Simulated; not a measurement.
# CaC2: a line through an energy map

One line of a two-coordinate grid on CaC₂ (I4/mmm, No. 139; 3 atoms in the cell): c/a of the conventional cell is varied, at volume per atom = 15.08 Å³.

Computed with an electronic-structure code (DFT r2SCAN, scalar-relativistic, plane waves, PAW, unless a step's input says otherwise).

17 further runs of the same task are left out: 17 set aside as unsound or not needed.

**1. The starting structure**

Symmetry: I4/mmm, No. 139, tetragonal system. Conventional cell: a = 3.867 Å, b = 3.867 Å, c = 6.392 Å, α = 90.00°, β = 90.00°, γ = 90.00°. Ca (site symmetry 4/mmm) is surrounded by 10 C at 2.57 to 2.80 Å. C (site symmetry 4mm) has 1 C at 1.25 Å as nearest neighbours.

Coordinates:

```cif
data_structure
_symmetry_space_group_name_H-M 'P 1'
_symmetry_Int_Tables_number 1
_cell_length_a 4.2062
_cell_length_b 4.2062
_cell_length_c 4.2062
_cell_angle_alpha 125.270
_cell_angle_beta 125.270
_cell_angle_gamma 81.091
_cell_volume 47.79
loop_
_atom_site_label
_atom_site_type_symbol
_atom_site_fract_x
_atom_site_fract_y
_atom_site_fract_z
_atom_site_occupancy
Ca1 Ca 0.00000 0.00000 0.00000 1
C1 C 0.59791 0.59791 0.00000 1
C2 C 0.40209 0.40209 0.00000 1
```

It goes back to an entry of the Materials Project, which need not be the stable form.

It is the result of an earlier relaxation at this level (volume 15.93 Å³/atom; gap on the mesh: 1.66 eV).

**2. What is varied**

The energy is mapped over volume and the cell's shape.

The axes are (1) volume per atom: 7 values from 14.66 to 17.20 Å³; (2) c/a of the conventional cell: 7 values from 1.526 to 1.791.

Nothing else is relaxed (fractional coordinates fixed). Energies count from the relaxed crystal. Points are written as (first, second).

**3. The run at (15.08 Å³, 1.526)**

The input, input.yaml:

```yaml
crystal:
  lattice:
    - [-1.9498353103, 1.9498353103, 2.9750587165]
    - [1.9498353103, -1.9498353103, 2.9750587165]
    - [1.9498353103, 1.9498353103, -2.9750587165]
  atoms:
    - { symbol: Ca, position: [0.0, 0.0, 0.0] }
    - { symbol: C, position: [0.5979128859, 0.5979128859, 0.0] }
    - { symbol: C, position: [0.4020871141, 0.4020871141, 0.0] }
basis:
  ecutwfc: 520.0
kpoints:
  mp_grid: { grid: [12, 12, 12] }
hamiltonian:
  xc: r2scan
scf:
  occupations: { method: gaussian, width: 0.05 }
output:
  forces: true
  stress: true
  eigenvalues: true
```

The run is started by

```bash
> dft run input.yaml --threads 1 --pin off --max-ram 2048MiB --backend cpu --events-out ev --progress --plain --runs-dir out
```

The program printed (excerpt; [...] marks lines left out):

```text
Warning: RAYON_NUM_THREADS=1 ignored (pool sized by the plan → 1); use --threads N
[...]
Pseudopotentials: kind: paw
Pseudopotential: Ca, paw, valence charge 10, recommended cutoff 500 eV (meta_gga), Ca.paw
Pseudopotential: C, paw, valence charge 4, recommended cutoff 500 eV (meta_gga), C.paw
Functional definition: r2SCAN
[...]
Crystal: 3 atoms, lattice volume = 45.243 Å³
Basis set: ecut = 520 eV, 1227 PW (Γ), exchange–correlation on 128×128×128 points (64 copies of the dense FFT grid, shifted against one another)
Bands: 13, of which v1, the nominal top of the filled ones, is band 9 counted from 1 (8 counted from 0)
Symmetry: 16 space group operations
Space group: I4/mmm (ITA 139), of the structure as read, at distance tolerance 3.6e-5 Å
k-points: 163 of 1728
[...]
SCF iter   1: F=—  HF=-2324.897544 eV  |F-HF|=—  |Δ(HF+E_count)|=         —  Δρ=6.24e-3  dr2=9.74e-3  dr2_τ=5.21e-1  ethr=1.77e-3  ⟨swp⟩=6.5  Hψ=14094  notcnv=0
[...]
SCF iter   6: F=-2324.920755 eV  HF=-2324.920755 eV  |F-HF|=1.65e-9  |Δ(HF+E_count)|=   1.74e-7  Δρ=4.24e-6  dr2=6.39e-9  dr2_τ=8.88e-10  ethr=5.56e-10  ⟨swp⟩=5.8  Hψ=10279  notcnv=0
[...]
SCF converged after 6 iterations
Free energy (F): -2324.920755 eV
[...]
E sigma→0 (E₀):  -2324.920755 eV
Fermi energy:    5.930276 eV
[...]
--- Forces (eV/Å), atoms counted from 1 ---
  atom   1  Ca    -0.00000000     0.00000000     0.00000000
  atom   2  C      0.00000000     0.00000000     8.11816268
  atom   3  C      0.00000000    -0.00000000    -8.11816268
[...]
--- Stress (GPa, compression-positive) ---
       -0.426808      -0.000000      -0.000000
       -0.000000      -0.426808      -0.000000
        0.000000      -0.000000      53.469505
  P = ⅓ Tr σ = 17.5386 GPa (175.386 kbar)
--- Band table (eV; the first three rows and the last of 163) ---
  k-point 0: bands = ["-34.9778", "-15.1434", "-15.1434", "-14.9865", "-8.9015", "2.2984", "3.1520", "3.9215", "3.9215", "8.8527", "8.8527", "10.4992", "10.8500"]
[...]
```

Wall time 15 s (1 thread of Arm Neoverse V1, shared host); peak memory 0.53 GiB.

On the map this point reads 169 meV/atom.

**4. The run at (15.08 Å³, 1.610)**

input.yaml: that of step 3 with these lines changed.

```diff
@@ -2,5 +2,5 @@
   lattice:
-    - [-1.9498353103, 1.9498353103, 2.9750587165]
-    - [1.9498353103, -1.9498353103, 2.9750587165]
-    - [1.9498353103, 1.9498353103, -2.9750587165]
+    - [-1.9153926357, 1.9153926357, 3.0830159865]
+    - [1.9153926357, -1.9153926357, 3.0830159865]
+    - [1.9153926357, 1.9153926357, -3.0830159865]
   atoms:
```

The run is started by

```bash
> dft run input.yaml --threads 1 --pin off --max-ram 2048MiB --backend cpu --events-out ev --progress --plain --runs-dir out
```

The program printed (excerpt; [...] marks lines left out):

```text
Warning: RAYON_NUM_THREADS=1 ignored (pool sized by the plan → 1); use --threads N
[...]
[... 4 set-up lines as earlier in the session ...]
[...]
Crystal: 3 atoms, lattice volume = 45.243 Å³
Basis set: ecut = 520 eV, 1235 PW (Γ), exchange–correlation on 128×128×128 points (64 copies of the dense FFT grid, shifted against one another)
Bands: 13, of which v1, the nominal top of the filled ones, is band 9 counted from 1 (8 counted from 0)
[... 2 set-up lines as earlier in the session ...]
k-points: 163 of 1728
[...]
SCF iter   1: F=—  HF=-2325.277597 eV  |F-HF|=—  |Δ(HF+E_count)|=         —  Δρ=6.24e-3  dr2=1.00e-2  dr2_τ=4.20e-1  ethr=1.77e-3  ⟨swp⟩=6.4  Hψ=14074  notcnv=0
[...]
SCF iter   6: F=-2325.302845 eV  HF=-2325.302845 eV  |F-HF|=2.54e-9  |Δ(HF+E_count)|=   2.00e-7  Δρ=3.56e-6  dr2=4.68e-9  dr2_τ=5.07e-10  ethr=5.56e-10  ⟨swp⟩=5.9  Hψ=10365  notcnv=0
[...]
SCF converged after 6 iterations
Free energy (F): -2325.302845 eV
[...]
E sigma→0 (E₀):  -2325.302845 eV
Fermi energy:    5.939687 eV
[...]
--- Forces (eV/Å), atoms counted from 1 ---
  atom   1  Ca    -0.00000000     0.00000000     0.00000000
  atom   2  C     -0.00000000     0.00000000     3.61643269
  atom   3  C      0.00000000     0.00000000    -3.61643269
[...]
--- Stress (GPa, compression-positive) ---
        1.740284       0.000000       0.000000
        0.000000       1.740284      -0.000000
        0.000000       0.000000      24.602955
  P = ⅓ Tr σ = 9.3612 GPa (93.612 kbar)
--- Band table (eV; the first three rows and the last of 163) ---
  k-point 0: bands = ["-35.0298", "-15.1800", "-15.1800", "-15.0336", "-8.7442", "2.3465", "2.9376", "4.1214", "4.1214", "8.8588", "8.8588", "10.2937", "11.1447"]
[...]
```

It took 15 s on 1 thread of Arm Neoverse V1, shared host; peak memory 0.53 GiB.

That is 42 meV/atom from the zero.

**5. The run at (15.08 Å³, 1.698)**

input.yaml: that of step 4 with these lines changed.

```diff
@@ -2,5 +2,5 @@
   lattice:
-    - [-1.9153926357, 1.9153926357, 3.0830159865]
-    - [1.9153926357, -1.9153926357, 3.0830159865]
-    - [1.9153926357, 1.9153926357, -3.0830159865]
+    - [-1.8815962189, 1.8815962189, 3.19476222]
+    - [1.8815962189, -1.8815962189, 3.19476222]
+    - [1.8815962189, 1.8815962189, -3.19476222]
   atoms:
```

The run is started by

```bash
> dft run input.yaml --threads 1 --pin off --max-ram 2048MiB --backend cpu --events-out ev --progress --plain --runs-dir out
```

The program printed (excerpt; [...] marks lines left out):

```text
Warning: RAYON_NUM_THREADS=1 ignored (pool sized by the plan → 1); use --threads N
[...]
[... 4 set-up lines as earlier in the session ...]
[...]
Crystal: 3 atoms, lattice volume = 45.243 Å³
Basis set: ecut = 520 eV, 1215 PW (Γ), exchange–correlation on 128×128×128 points (64 copies of the dense FFT grid, shifted against one another)
Bands: 13, of which v1, the nominal top of the filled ones, is band 9 counted from 1 (8 counted from 0)
[... 2 set-up lines as earlier in the session ...]
k-points: 163 of 1728
[...]
SCF iter   1: F=—  HF=-2325.369618 eV  |F-HF|=—  |Δ(HF+E_count)|=         —  Δρ=6.49e-3  dr2=1.14e-2  dr2_τ=3.40e-1  ethr=1.77e-3  ⟨swp⟩=6.4  Hψ=14077  notcnv=0
[...]
SCF iter   6: F=-2325.397136 eV  HF=-2325.397136 eV  |F-HF|=4.29e-9  |Δ(HF+E_count)|=   2.22e-7  Δρ=5.09e-6  dr2=7.87e-9  dr2_τ=9.93e-10  ethr=5.56e-10  ⟨swp⟩=5.9  Hψ=10314  notcnv=0
[...]
SCF converged after 6 iterations
Free energy (F): -2325.397136 eV
[...]
E sigma→0 (E₀):  -2325.397136 eV
Fermi energy:    5.992733 eV
[...]
--- Forces (eV/Å), atoms counted from 1 ---
  atom   1  Ca    -0.00000000     0.00000000     0.00000000
  atom   2  C      0.00000000    -0.00000000    -0.06472084
  atom   3  C      0.00000000     0.00000000     0.06472084
[...]
--- Stress (GPa, compression-positive) ---
        4.259413       0.000000       0.000000
        0.000000       4.259413       0.000000
        0.000000      -0.000000       0.914926
  P = ⅓ Tr σ = 3.1446 GPa (31.446 kbar)
--- Band table (eV; the first three rows and the last of 163) ---
  k-point 0: bands = ["-35.0626", "-15.1972", "-15.1972", "-15.0777", "-8.5727", "2.4007", "2.7246", "4.3170", "4.3170", "8.8501", "8.8501", "10.1027", "11.4170"]
[...]
```

Wall time 15 s (1 thread of Arm Neoverse V1, shared host); peak memory 0.53 GiB.

On the map this point reads 11 meV/atom.

**6. Point (15.08 Å³, 1.744)**

input.yaml: that of step 5 with these lines changed.

```diff
@@ -2,5 +2,5 @@
   lattice:
-    - [-1.8815962189, 1.8815962189, 3.19476222]
-    - [1.8815962189, -1.8815962189, 3.19476222]
-    - [1.8815962189, 1.8815962189, -3.19476222]
+    - [-1.86490455, 1.86490455, 3.2522070448]
+    - [1.86490455, -1.86490455, 3.2522070448]
+    - [1.86490455, 1.86490455, -3.2522070448]
   atoms:
```

The run is started by

```bash
> dft run input.yaml --threads 1 --pin off --max-ram 2048MiB --backend cpu --events-out ev --progress --plain --runs-dir out
```

The program printed (excerpt; [...] marks lines left out):

```text
Warning: RAYON_NUM_THREADS=1 ignored (pool sized by the plan → 1); use --threads N
[...]
[... 4 set-up lines as earlier in the session ...]
[...]
Crystal: 3 atoms, lattice volume = 45.243 Å³
Basis set: ecut = 520 eV, 1217 PW (Γ), exchange–correlation on 128×128×128 points (64 copies of the dense FFT grid, shifted against one another)
Bands: 13, of which v1, the nominal top of the filled ones, is band 9 counted from 1 (8 counted from 0)
[... 2 set-up lines as earlier in the session ...]
k-points: 163 of 1728
[...]
SCF iter   1: F=—  HF=-2325.322175 eV  |F-HF|=—  |Δ(HF+E_count)|=         —  Δρ=6.71e-3  dr2=1.28e-2  dr2_τ=3.06e-1  ethr=1.77e-3  ⟨swp⟩=6.4  Hψ=14239  notcnv=0
[...]
SCF iter   6: F=-2325.351023 eV  HF=-2325.351023 eV  |F-HF|=4.41e-9  |Δ(HF+E_count)|=   2.23e-7  Δρ=5.33e-6  dr2=8.35e-9  dr2_τ=1.25e-9  ethr=5.56e-10  ⟨swp⟩=5.9  Hψ=10467  notcnv=0
[...]
SCF converged after 6 iterations
Free energy (F): -2325.351023 eV
[...]
E sigma→0 (E₀):  -2325.351023 eV
Fermi energy:    6.022221 eV
[...]
--- Forces (eV/Å), atoms counted from 1 ---
  atom   1  Ca     0.00000000     0.00000000     0.00000000
  atom   2  C     -0.00000000     0.00000000    -1.62721171
  atom   3  C     -0.00000000     0.00000000     1.62721171
[...]
--- Stress (GPa, compression-positive) ---
        5.656616       0.000000      -0.000000
        0.000000       5.656616      -0.000000
        0.000000       0.000000      -9.148624
  P = ⅓ Tr σ = 0.7215 GPa (7.215 kbar)
--- Band table (eV; the first three rows and the last of 163) ---
  k-point 0: bands = ["-35.0714", "-15.1983", "-15.1983", "-15.0970", "-8.4829", "2.4288", "2.6141", "4.4141", "4.4141", "8.8389", "8.8390", "10.0127", "11.5464"]
[...]
```

Wall time 16 s (1 thread of Arm Neoverse V1, shared host); peak memory 0.52 GiB.

On the map this point reads 26 meV/atom.

**7. Grid point (15.08 Å³, 1.791)**

input.yaml: that of step 6 with these lines changed.

```diff
@@ -2,5 +2,5 @@
   lattice:
-    - [-1.86490455, 1.86490455, 3.2522070448]
-    - [1.86490455, -1.86490455, 3.2522070448]
-    - [1.86490455, 1.86490455, -3.2522070448]
+    - [-1.848342463, 1.848342463, 3.3107510198]
+    - [1.848342463, -1.848342463, 3.3107510198]
+    - [1.848342463, 1.848342463, -3.3107510198]
   atoms:
@@ -21 +21,5 @@
   eigenvalues: true
+  write_density: true
+  write_potential: true
+  elf: true
+  volumetric_format: npy
```

The run is started by

```bash
> dft run input.yaml --threads 1 --pin off --max-ram 2048MiB --backend cpu --events-out ev --progress --plain --runs-dir out
```

The program printed (excerpt; [...] marks lines left out):

```text
Warning: RAYON_NUM_THREADS=1 ignored (pool sized by the plan → 1); use --threads N
[...]
[... 4 set-up lines as earlier in the session ...]
[...]
Crystal: 3 atoms, lattice volume = 45.243 Å³
Basis set: ecut = 520 eV, 1225 PW (Γ), exchange–correlation on 128×128×128 points (64 copies of the dense FFT grid, shifted against one another)
Bands: 13, of which v1, the nominal top of the filled ones, is band 9 counted from 1 (8 counted from 0)
[... 2 set-up lines as earlier in the session ...]
k-points: 163 of 1728
[...]
SCF iter   1: F=—  HF=-2325.219506 eV  |F-HF|=—  |Δ(HF+E_count)|=         —  Δρ=6.99e-3  dr2=1.45e-2  dr2_τ=2.76e-1  ethr=1.77e-3  ⟨swp⟩=6.4  Hψ=14235  notcnv=0
[...]
SCF iter   6: F=-2325.249699 eV  HF=-2325.249699 eV  |F-HF|=4.33e-9  |Δ(HF+E_count)|=   2.49e-7  Δρ=6.08e-6  dr2=9.70e-9  dr2_τ=1.68e-9  ethr=5.56e-10  ⟨swp⟩=9.8  Hψ=15092  notcnv=0
[...]
SCF converged after 6 iterations
Free energy (F): -2325.249699 eV
[...]
E sigma→0 (E₀):  -2325.249699 eV
Fermi energy:    6.047387 eV
[...]
--- Forces (eV/Å), atoms counted from 1 ---
  atom   1  Ca    -0.00000000     0.00000000     0.00000000
  atom   2  C      0.00000000    -0.00000000    -3.01758092
  atom   3  C      0.00000000    -0.00000000     3.01758092
[...]
--- Stress (GPa, compression-positive) ---
        7.147466       0.000000       0.000000
        0.000000       7.147466       0.000000
        0.000000       0.000000     -18.103372
  P = ⅓ Tr σ = -1.2695 GPa (-12.695 kbar)
--- Band table (eV; the first three rows and the last of 163) ---
  k-point 0: bands = ["-35.0750", "-15.1943", "-15.1943", "-15.1137", "-8.3911", "2.4567", "2.4987", "4.5110", "4.5110", "8.8228", "8.8228", "9.9265", "11.6724"]
[...]
```

Wall time 20 s (1 thread of Arm Neoverse V1, shared host); peak memory 0.52 GiB.

Axes a, b and c in the maps are those of this run's conventional cell (a, b, c = 3.697, 3.697, 6.622 Å).

Density in a lattice plane of the grid's cell (edges 3.70 and 6.62 Å, at 0.000 of the third edge), which holds Ca and C.

Ten even steps from ' ' (0.03 e/Å³) to '@' (6.81 e/Å³):
```
%%**--..              ..--**
--::..                  ..::
                            
                            
                            
....                      ..
::::..                  ..::
::::..                  ..::
--::..                  ..::
--::..                  ..::
--::..                  ..::
::::..                  ..::
::::..                  ..::
....                      ..
                            
                            
                            
--::..                  ..::
%%**--..              ..--**
@@%%++..              ..++%%
```
Columns run along the first of these edges and rows up along the second, over one cell in 14 and 20 even steps from the bottom left corner. Atoms in the plane (fractional): Ca at (0.00, 0.00), C at (0.00, 0.60), C at (0.00, 0.40).

ELF in the same plane.

Values, 12 rows by 6 columns:
```
0.85 0.72 0.03 0.04 0.03 0.71
0.18 0.05 0.02 0.03 0.02 0.06
0.89 0.77 0.15 0.02 0.15 0.76
0.85 0.88 0.49 0.03 0.49 0.88
0.07 0.64 0.51 0.04 0.51 0.64
0.89 0.80 0.50 0.05 0.50 0.80
0.07 0.64 0.51 0.04 0.51 0.64
0.85 0.88 0.49 0.03 0.49 0.88
0.89 0.76 0.15 0.02 0.15 0.77
0.18 0.06 0.02 0.03 0.02 0.05
0.85 0.71 0.03 0.04 0.03 0.72
0.73 0.85 0.07 0.05 0.07 0.85
```
Columns run along the first of these edges and rows up along the second, over one cell in 6 and 12 even steps from the bottom left corner. Atoms in the plane (fractional): Ca at (0.00, 0.00), C at (0.00, 0.60), C at (0.00, 0.40).

Both are smooth fields of the valence electrons: close to the nuclei they are not physical.

Outside the cores ELF peaks at 0.96 in the shell around C, 0.7 Å from C; 0.89 on the C–C line, 0.6 Å from C.

On the map this point reads 60 meV/atom.

**8. What came out**

```
c/a of the conventional cell  step  energy (meV/atom)  slope (meV/atom per unit)  pressure (GPa)  band gap on the k-mesh (eV)  largest force on an atom (eV/Å)
                       1.526     3                169                      −2217            17.5                         1.95                              8.1
                       1.567     –                 93                      −1512            13.2                         1.84                              5.8
                       1.610     4                 42                       −891             9.4                         1.71                              3.6
                       1.653     –                 15                       −349             6.0                         1.54                              1.7
                       1.698     5                 11                        124             3.1                         1.37                              0.1
                       1.744     6                 26                        533             0.7                         1.19                              1.6
                       1.791     7                 60                        885            −1.3                         1.01                              3.0
```

Energies count from the relaxed crystal. Rows without a step come from runs not printed here or follow by symmetry. Slopes come from the forces (and the stress, where the cell changes), not from differences of energies.

What this shows: Along the line the energy is lowest at 1.698, 11 meV/atom from the zero. A fit to energies and slopes at the lowest point and its two neighbours puts the minimum at 1.6854, with a curvature of about 10000 meV/atom per (unit)². The highest point computed, at 1.526, lies 159 meV/atom above the lowest. This is one cut through a surface in two coordinates; the map's lowest point lies off it.

The gaps are Kohn-Sham values of a semilocal functional, not quasiparticle or optical gaps. Such gaps usually fall short of the measured ones.
